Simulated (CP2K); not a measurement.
# C6H4F2 (1,2-difluorobenzene): a chain of runs, part 3 of 3

CP2K 2026.2.

## 5. The doublet cation: a structure relaxation at PM6 (run 4)

File calc.inp:

```
&global
    project calc
    run_type GEO_OPT
    print_level LOW
&end global

&force_eval
    method QS
    &dft
        charge 1
        multiplicity 2
        uks T
        ! Quickstep
        &qs
            method PM6
            eps_default 1.0E-10
            &se
                &coulomb
                    cutoff [angstrom] 50
                    rc_range [angstrom] 0
                &end coulomb
                &exchange
                    cutoff [angstrom] 50
                    rc_range [angstrom] 0
                &end exchange
            &end se
        &end qs
        ! cluster boundary conditions
        &poisson
            periodic NONE
            poisson_solver ANALYTIC
        &end poisson
        ! SCF settings
        &scf
            scf_guess ATOMIC
            eps_scf 1.0E-07
            max_scf 40
            &ot ON
                minimizer CG
                preconditioner FULL_SINGLE_INVERSE
            &end ot
            &outer_scf
                eps_scf 1.0E-07
                max_scf 10
            &end outer_scf
        &end scf
        ! extra output
        &print
            &moments
                periodic F
                reference COM
                max_moment 1
            &end moments
            &mulliken OFF
            &end mulliken
            &hirshfeld OFF
            &end hirshfeld
        &end print
    &end dft
    ! atoms, cell and kinds
    &subsys
        &cell
            abc [angstrom] 11.4 12.4 12.5
            periodic NONE
        &end cell
        &coord
            F      6.244625     5.008769     8.421851
            C      5.982184     5.645588     7.282640
            C      6.671995     6.822610     6.983986
            C      6.384296     7.479121     5.782171
            C      5.426783     6.968531     4.899095
            C      4.734506     5.789555     5.197262
            C      5.020801     5.133122     6.396238
            F      4.370799     4.010318     6.694626
            H      7.417835     7.220325     7.672805
            H      6.914686     8.398875     5.534981
            H      5.214443     7.492239     3.966883
            H      3.987828     5.391318     4.509662
        &end coord
        &topology
            &center_coordinates
            &end center_coordinates
        &end topology
    &end subsys
&end force_eval

! ionic moves
&motion
    &geo_opt
        optimizer LBFGS
        max_iter 100
        max_force 4.5E-04
        rms_force 3.0E-04
    &end geo_opt
    &print
        &trajectory
            &each
                geo_opt 1
            &end each
        &end trajectory
        &forces ON
            &each
                geo_opt 1
            &end each
        &end forces
        &restart OFF
        &end restart
        &restart_history OFF
        &end restart_history
    &end print
&end motion
```

On the command line:

```bash
$ OMP_NUM_THREADS=1 cp2k.psmp -i calc.inp > calc.out 2>&1
```

The log of the run, cut to the lines that bear on the results:

```text
[...]
 GLOBAL| Run type                                                        GEO_OPT
[...]
                             - Atoms:                                         12
[...]
                             - Spherical basis functions:                     36
[...]
 Number of electrons:                                                         21
[...]
  *** SCF run converged in     2 steps ***
[...]
 ENERGY| Total FORCE_EVAL ( QS ) energy [hartree]            -63.247329712865181
[...]
  *** SCF run converged in    20 steps ***
  Core-core repulsion energy [eV]:                           4278.54577999863341
  Core Hamiltonian energy [eV]:                             -2782.11357697471522
  Two-electron integral energy [eV]:                        -6435.35988900759912
  Electronic energy [eV]:                                   -5999.79352147851387
  Total energy [eV]:                                        -1721.24774147988137
  Atomic reference energy [eV]:                              1727.65114836668113
  Heat of formation [kcal/mol]:                               147.66608249971367
[...]
 ENERGY| Total FORCE_EVAL ( QS ) energy [hartree]            -63.254693350157012
[...]
```

It took 7.2 s on 1 thread of Intel Xeon 6975P-C (Granite Rapids), shared host; peak memory 0.19 GiB.

Step by step:

| step | energy from the first frame kept (eV) | largest force (eV/Å) |
| --- | --- | --- |
| 1 | 0.0000 | 0.5458 |
| 2 | -0.0122 | 0.3778 |
| 3 | -0.0275 | 0.2670 |
| 4 | -0.0322 | 0.1106 |
| 5 | -0.0331 | 0.1662 |
| 6 | -0.0338 | 0.0513 |
| 7 | -0.0341 | 0.0471 |
| 8 | -0.0342 | 0.0325 |
| 9 | -0.0342 | 0.0307 |
| 10 | -0.0343 | 0.0127 |
| 11 | -0.0343 | 0.0127 |

After the run. Bond lengths: F1–C2 1.305 Å, C2–C3 1.402 Å, C3–C4 1.385 Å, C4–C5 1.452 Å, C5–C6 1.385 Å, C2–C7 1.471 Å, C6–C7 1.402 Å, C7–F8 1.305 Å, C3–H9 1.107 Å, C4–H10 1.104 Å, C5–H11 1.104 Å, C6–H12 1.107 Å. Some angles: F1–C2–C3 121.1°, F1–C2–C7 118.8°, C3–C2–C7 120.0°, C2–C3–C4 119.1°, C3–C4–C5 120.9°, C4–C5–C6 120.9°, C5–C6–C7 119.1°, C2–C7–C6 120.0°, C2–C7–F8 118.8°, C6–C7–F8 121.1°.

## 6. Energy and gradient at PM6 (run 5)

File qs.inp:

```
&GLOBAL
 PROJECT qs
 RUN_TYPE ENERGY_FORCE
 PRINT_LEVEL MEDIUM
&END GLOBAL

&FORCE_EVAL
 METHOD QUICKSTEP
 &DFT
  &QS
   METHOD PM6
   EPS_DEFAULT 1.0E-10
   &SE
    &COULOMB
     CUTOFF [angstrom] 50
     RC_RANGE [angstrom] 0
    &END COULOMB
    &EXCHANGE
     CUTOFF [angstrom] 50
     RC_RANGE [angstrom] 0
    &END EXCHANGE
   &END SE
  &END QS
  &POISSON
   PERIODIC NONE
   POISSON_SOLVER ANALYTIC
  &END POISSON
  &SCF
   SCF_GUESS ATOMIC
   EPS_SCF 1.0E-07
   MAX_SCF 100
   ADDED_MOS 2
   &DIAGONALIZATION
    ALGORITHM STANDARD
   &END DIAGONALIZATION
   &MIXING
    METHOD DIRECT_P_MIXING
    ALPHA 0.4
   &END MIXING
  &END SCF
  &PRINT
   &MOMENTS
    PERIODIC F
    REFERENCE COM
    MAX_MOMENT 1
   &END MOMENTS
   &MO ON
    ENERGIES T
    OCCUPATION_NUMBERS T
    NDIGITS 6
    &EACH
     QS_SCF 0
    &END EACH
    ADD_LAST NUMERIC
   &END MO
   &HIRSHFELD OFF
   &END HIRSHFELD
  &END PRINT
 &END DFT
 &SUBSYS
  &CELL
   ABC 11.5 12.4 12.5
   PERIODIC NONE
  &END CELL
  &COORD
   F      6.239060     5.002006     8.475879
   C      6.000394     5.645597     7.365485
   C      6.684575     6.828154     7.051651
   C      6.397945     7.476303     5.861179
   C      5.403903     6.946244     4.944430
   C      4.717180     5.779158     5.237353
   C      4.993494     5.108862     6.437100
   F      4.370360     4.006188     6.753269
   H      7.442518     7.233723     7.749606
   H      6.922545     8.409072     5.590002
   H      5.205407     7.493391     4.006334
   H      3.959421     5.376515     4.537507
  &END COORD
  &TOPOLOGY
   &CENTER_COORDINATES
   &END CENTER_COORDINATES
  &END TOPOLOGY
 &END SUBSYS
 &PRINT
  &FORCES ON
  &END FORCES
 &END PRINT
&END FORCE_EVAL
```

On the command line:

```bash
$ OMP_NUM_THREADS=1 cp2k.psmp -i qs.inp -o qs.out
```

The log of the run, cut to the lines that bear on the results:

```text
CP2K| version string:                                       CP2K version 2026.2
[...]
 GLOBAL| Method name                                                        CP2K
[...]
 GLOBAL| Run type                                                   ENERGY_FORCE
[...]
                             - Atoms:                                         12
[...]
                             - Spherical basis functions:                     36
[...]
 Number of electrons:                                                         42
[...]
  *** SCF run converged in    22 steps ***
  Core-core repulsion energy [eV]:                           4278.54595816393885
  Core Hamiltonian energy [eV]:                             -2827.48141390827504
  Two-electron integral energy [eV]:                        -6362.92435547723471
  Electronic energy [eV]:                                   -6008.94359164689286
  Total energy [eV]:                                        -1730.39763348295423
  Atomic reference energy [eV]:                              1727.65114836668113
  Heat of formation [kcal/mol]:                               -63.33545641146878
[...]
 ENERGY| Total FORCE_EVAL ( QS ) energy [hartree]            -63.590945708776772
[...]
```

Run time: 0.86 s. Hardware: 1 thread of Intel Xeon 6975P-C (Granite Rapids), shared host; peak memory 0.19 GiB.

## 7. Summary of results

This closing draws on all 3 parts.

| quantity | value |
| --- | --- |
| run 1, PM6: total energy at the end | -63.59854 Eh |
| run 1, PM6: dipole moment | 2.58 D |
| run 1, PM6: heat of formation | -68.1 kcal/mol |
| doublet cation, run 2: total energy | -63.24733 Eh |
| doublet cation, run 2: HOMO energy (highest over α and β) | -16.05 eV |
| doublet cation, run 2: LUMO energy (lowest over α and β) | -9.13 eV |
| doublet cation, run 2: heat of formation at this unrelaxed shape | 152.3 kcal/mol |
| doublet cation, run 2: largest force on an atom | 3.359 eV/Å |
| doublet cation, run 4: total energy at the end | -63.25469 Eh |
| doublet cation, run 4: heat of formation | 147.7 kcal/mol |
| run 5, PM6: total energy | -63.59095 Eh |
| run 5, PM6: dipole moment | 2.47 D |
| run 5, PM6: HOMO energy | -9.56 eV |
| run 5, PM6: LUMO energy | -0.39 eV |
| run 5, PM6: HOMO–LUMO gap | 9.17 eV |
| run 5, PM6: heat of formation at this unrelaxed shape | -63.3 kcal/mol |
| run 5, PM6: largest force on an atom | 3.290 eV/Å |
| doublet cation, run 3 | no result (not converged) |
| adiabatic ionisation energy (to the doublet cation, no zero-point term) | 9.357 eV |

The adiabatic ionisation energy (to the doublet cation, no zero-point term) is 9.36 eV (216 kcal/mol). The largest force (run 5, PM6) is 3.29 eV/Å: the shape isn't a stationary point for this species at this level. The optimisation (run 1, PM6) took 9 steps. The measured heat of formation at 298 K is -70.2 kcal/mol (CRC Handbook of Chemistry and Physics); the method is off by +2.1 kcal/mol. The optimisation (doublet cation, run 4) took 10 steps. 1 of the 5 runs did not end normally.
